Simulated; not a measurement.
# AlH₅N₂Si: a spread of methods and bases, part 2 of 2

Gaussian basis; the settings change from run to run. Earlier steps stand in the parts before.

### 7 B97M-V/6-31G*

This run has unrestricted orbitals, a point charge of 2.00 e beside it.

in.yaml reads:

```yaml
crystal:
  periodic: [false, false, false]
  atoms:
    - {symbol: N, position_ang: [-0.544395, 1.930450, -1.184747]}
    - {symbol: Al, position_ang: [-0.284442, 0.476531, -0.228109]}
    - {symbol: N, position_ang: [1.020743, -0.689007, 0.061067]}
    - {symbol: Si, position_ang: [-0.216545, -1.382813, 1.110382]}
    - {symbol: H, position_ang: [0.137428, 2.353790, -1.793293]}
    - {symbol: H, position_ang: [-1.402568, 2.455996, -1.197651]}
    - {symbol: H, position_ang: [1.961428, -1.007565, -0.114199]}
    - {symbol: H, position_ang: [-0.685746, -2.757626, 0.759767]}
    - {symbol: H, position_ang: [0.102496, -1.425956, 2.569679]}
basis:
  gaussian: {orbitals: "6-31G*", point_charges: [{charge: 2.00, position_ang: [6.515, 0.402, 0.750]}]}
magnetization: {spin_polarized: true, initial_magnetization: 0}
hamiltonian: {xc: {name: B97M-V}}
output: {forces: true}
```

On the command line:

```bash
> dft run in.yaml --threads 2 --pin off --events-out ev --progress --plain --max-ram 4352MiB
```

The program printed, shortened:

```text
Functional definition: B97M-V
  name "B97M-V"
  cite "Mardirossian & Head-Gordon, J. Chem. Phys. 142, 074111 (2015) doi:10.1063/1.4907719"
  cite "Becke, J. Chem. Phys. 107, 8554 (1997) doi:10.1063/1.475007"
  cite "Vydrov & Van Voorhis, J. Chem. Phys. 133, 244103 (2010) doi:10.1063/1.3521275"
  # Of w^i u^j: cxij and so on, Table III.
[...]
  gx(w, u) = cx00 + cx01*u + cx02*u^2 + (cx10 + cx11*u)*w
  gss(w, u) = css00 + css02*u^2 + css10*w + (css32*w^3 + css42*w^4)*u^2
  gos(w, u) = cos00 + cos01*u + cos03*u^3 + cos10*w + cos32*w^3*u^2
[...]
      + integral(e_c_pw_mod_opposite_spin*gos(b97_w_opposite, b97_u_opposite)) + vv10(b, c)
990 factors; their error is unknown
[...]
mean field -17531.76129381 eV, -644.2803440928 hartree, gradient 6.5e-6 eV, S^2 0.000000; 0 other end points of the search recorded, 0 dependent functions left out
[...]
reference -17531.76135720 eV, -644.2803464226 hartree; 23, 23 occupied and 55, 55 virtual orbitals, 990 factors
Total energy: -17531.76135720 eV, -644.2803464226 hartree
Atom 0 at    -0.544395     1.930450    -1.184747 Å, force     0.287960    -0.040399     0.086244 eV/Å
Atom 1 at    -0.284442     0.476531    -0.228109 Å, force    -0.689277     0.136981    -0.003194 eV/Å
Atom 2 at     1.020743    -0.689007     0.061067 Å, force     0.904380     0.233934    -0.061463 eV/Å
Atom 3 at    -0.216545    -1.382813     1.110382 Å, force    -0.627701    -0.134013     0.162411 eV/Å
Atom 4 at     0.137428     2.353790    -1.793293 Å, force    -0.113554     0.068029    -0.104020 eV/Å
Atom 5 at    -1.402568     2.455996    -1.197651 Å, force    -0.043977     0.049323    -0.035235 eV/Å
Atom 6 at     1.961428    -1.007565    -0.114199 Å, force     0.146209    -0.271172    -0.182791 eV/Å
Atom 7 at    -0.685746    -2.757626     0.759767 Å, force     0.055642    -0.035247    -0.013234 eV/Å
Atom 8 at     0.102496    -1.425956     2.569679 Å, force     0.135355     0.008378     0.119234 eV/Å
Dipole moment:    -0.273174     0.427077    -0.357285 e Å
```

Run time: 10 s. Hardware: 2 threads of Arm Neoverse V1, shared host; peak memory 0.3 GiB.

Largest force 0.936 eV/Å, dipole 2.98 D, ⟨S²⟩ 0.000.

### 8 BHLYP/cc-pVTZ

Options: unrestricted orbitals, D3(BJ) with three-body dispersion, high accuracy, the search for lower states set to full.

in.yaml: that of step 7 with these lines changed.

```diff
@@ -13,5 +13,6 @@
 basis:
-  gaussian: {orbitals: "6-31G*", point_charges: [{charge: 2.00, position_ang: [6.515, 0.402, 0.750]}]}
+  gaussian: {orbitals: cc-pVTZ}
 magnetization: {spin_polarized: true, initial_magnetization: 0}
-hamiltonian: {xc: {name: B97M-V}}
-output: {forces: true}
+hamiltonian: {xc: {name: BHLYP}, dispersion: d3bjatm}
+accuracy: high
+scf: {lower_state_search: full}
```

Launched as before.

The program printed:

```text
Functional definition: BHLYP
  name "BHLYP"
  cite "Becke, J. Chem. Phys. 98, 1372 (1993) doi:10.1063/1.464304"
  cite "Becke, Phys. Rev. A 38, 3098 (1988) doi:10.1103/PhysRevA.38.3098"
  cite "Lee, Yang & Parr, Phys. Rev. B 37, 785 (1988) doi:10.1103/PhysRevB.37.785"
  parameter a = 0.5
  exchange = (1 - a)*b88_x + a*exact_x
  correlation = lyp_c
3467 factors; integrals over basis functions are off by at most 1.9e-8 eV
mean field evaluation 1: about -17525.7958 eV, gradient 5.4e1 eV
mean field evaluation 2: about -17525.9136 eV, gradient 5.4e1 eV
mean field evaluation 4: about -17536.8491 eV, gradient 7.1e0 eV
mean field evaluation 8: about -17537.0870 eV, gradient 4.5e-1 eV
mean field evaluation 16: about -17537.0883 eV, gradient 1.1e-4 eV
mean field -17537.08826915 eV, -644.4761068259 hartree, gradient 5.1e-8 eV, S^2 0.000000; 0 other end points of the search recorded, 0 dependent functions left out
reference -17537.08830058 eV, -644.4761079808 hartree; 23, 23 occupied and 175, 175 virtual orbitals, 3467 factors
Total energy: -17537.35886825 eV, -644.4860511592 hartree
```

Run time: 26 s. Hardware: 2 threads of Arm Neoverse V1, shared host; peak memory 1.2 GiB.

⟨S²⟩ 0.000.

### 9 B2PLYP/def2-SVP

This run has unrestricted orbitals.

in.yaml: that of step 8 with these lines changed.

```diff
@@ -13,6 +13,5 @@
 basis:
-  gaussian: {orbitals: cc-pVTZ}
+  gaussian: {orbitals: def2-SVP}
 magnetization: {spin_polarized: true, initial_magnetization: 0}
-hamiltonian: {xc: {name: BHLYP}, dispersion: d3bjatm}
-accuracy: high
-scf: {lower_state_search: full}
+hamiltonian: {xc: {name: B2PLYP}}
+output: {forces: true}
```

Same command.

The program printed, shortened:

```text
Functional definition: B2PLYP
  name "B2PLYP"
  cite "Grimme, J. Chem. Phys. 124, 034108 (2006) doi:10.1063/1.2148954"
  cite "Becke, Phys. Rev. A 38, 3098 (1988) doi:10.1103/PhysRevA.38.3098"
  cite "Lee, Yang & Parr, Phys. Rev. B 37, 785 (1988) doi:10.1103/PhysRevB.37.785"
[...]
869 factors; integrals over basis functions are off by at most 1.2e-3 eV
[...]
mean field -17515.64111238 eV, -643.6879383520 hartree, gradient 1.4e-6 eV, S^2 0.000000; 0 other end points of the search recorded, 0 dependent functions left out
12 core orbitals not correlated: weight in the atoms' cores, before any rotation towards them, 1.000 or more for the frozen orbitals, at most 0.000 for the correlated occupied ones
reference -17515.64128662 eV, -643.6879447551 hartree; 11, 11 occupied and 66, 66 virtual orbitals, 869 factors
second order -16.71116288 eV of doubles, -0.00000000 eV of singles
[...]
Total energy: -17520.15330059 eV, -643.8537582104 hartree
Atom 0 at    -0.544395     1.930450    -1.184747 Å, force     0.004661    -0.153320     0.110808 eV/Å
Atom 1 at    -0.284442     0.476531    -0.228109 Å, force    -0.151346     0.109209    -0.014462 eV/Å
Atom 2 at     1.020743    -0.689007     0.061067 Å, force     0.223719     0.107117    -0.176249 eV/Å
Atom 3 at    -0.216545    -1.382813     1.110382 Å, force    -0.304668    -0.293838     0.348962 eV/Å
Atom 4 at     0.137428     2.353790    -1.793293 Å, force     0.225787     0.155138    -0.212489 eV/Å
Atom 5 at    -1.402568     2.455996    -1.197651 Å, force    -0.291502     0.199523    -0.019858 eV/Å
Atom 6 at     1.961428    -1.007565    -0.114199 Å, force     0.319249    -0.111368    -0.057124 eV/Å
Atom 7 at    -0.685746    -2.757626     0.759767 Å, force    -0.012070    -0.004790     0.012186 eV/Å
Atom 8 at     0.102496    -1.425956     2.569679 Å, force    -0.013830    -0.007671     0.008226 eV/Å
Dipole moment:     0.067068     0.425034    -0.341942 e Å
```

Wall time 7.5 s (2 threads of Arm Neoverse V1, shared host); peak memory 0.27 GiB.

Largest force 0.549 eV/Å, dipole 2.64 D, ⟨S²⟩ 0.000.

### 10 wB97X-V/aug-cc-pVDZ

This run has charge +1, multiplicity 2.

in.yaml: that of step 9 with these lines changed.

```diff
@@ -13,5 +13,5 @@
 basis:
-  gaussian: {orbitals: def2-SVP}
-magnetization: {spin_polarized: true, initial_magnetization: 0}
-hamiltonian: {xc: {name: B2PLYP}}
-output: {forces: true}
+  gaussian: {orbitals: aug-cc-pVDZ}
+total_charge: 1
+magnetization: {spin_polarized: true, initial_magnetization: 1}
+hamiltonian: {xc: {name: wB97X-V}}
```

Same command.

The program printed, shortened:

```text
Functional definition: wB97X-V
  name "wB97X-V"
  cite "Mardirossian & Head-Gordon, Phys. Chem. Chem. Phys. 16, 9904 (2014) doi:10.1039/C3CP54374A"
  cite "Becke, J. Chem. Phys. 107, 8554 (1997) doi:10.1063/1.475007"
  cite "Vydrov & Van Voorhis, J. Chem. Phys. 133, 244103 (2010) doi:10.1063/1.3521275"
[...]
      + integral(e_c_pw_opposite_spin*poly(b97_u_opposite, cos0, cos1)) + vv10(b, c)
1450 factors; their error is unknown
603 factors; integrals over basis functions are off by at most 5.4e-6 eV
[...]
mean field -17525.24189357 eV, -644.0407605531 hartree, gradient 1.9e-5 eV, S^2 0.751762; 2 other end points of the search recorded, 0 dependent functions left out
reference -17525.24189054 eV, -644.0407604419 hartree; 23, 22 occupied and 122, 123 virtual orbitals, 1450 factors
Total energy: -17525.24189054 eV, -644.0407604419 hartree
```

It took 53 s on 2 threads of Arm Neoverse V1, shared host; peak memory 0.94 GiB.

⟨S²⟩ 0.752.

### 11 The runs in one table

```
              level  charge  multiplicity               geometry  functions  energy (eV)   time
        wB97X/6-31G       0             1                 shaken         54   -17530.823   13 s
     BLYP/def2-SVPD       0             1                relaxed        128   -17556.374  3.3 s
    MP2/aug-cc-pVDZ       0             1                relaxed        145   -17503.266   16 s
    r2SCAN0/pcseg-2       0             1                 shaken        198   -17535.064   35 s
 PBEsol/aug-pcseg-2       1             2                relaxed        307   -17480.181   76 s
      B97M-V/6-31G*       0             1  relaxed, point charge         78   -17531.761   10 s
      BHLYP/cc-pVTZ       0             1                relaxed        198   -17537.359   26 s
    B2PLYP/def2-SVP       0             1                relaxed         89   -17520.153  7.5 s
wB97X-V/aug-cc-pVDZ       1             2                relaxed        145   -17525.242   53 s
```

### 12 What came out

The summary covers parts 1 to 2.

| quantity | value |
| --- | --- |
| runs | 9 |
| quickest | BLYP/def2-SVPD, 3.3 s |
| slowest | PBEsol/aug-pcseg-2, 76 s |
| spread of total energies, same state and geometry | 53.1 eV |
| dipole, same state and geometry | 2.27 to 2.64 D |

Run time spans a factor of 23, from BLYP/def2-SVPD to PBEsol/aug-pcseg-2. The jobs differ in tasks and options as well as level. Total energies at one charge and spin differ by 53 eV between levels, so only differences within one level mean anything. Some of these runs are scalar-relativistic and others not, which shifts the totals of all-electron atoms past neon by eV; core potentials, where a basis has them, take the core out of the total altogether. At the PBE0-D4/def2-TZVP geometry and in the same state, runs without warnings or point charges leave forces up to 1.40 eV/Å (MP2/aug-cc-pVDZ), against 2.5 eV/Å where the atoms were moved.
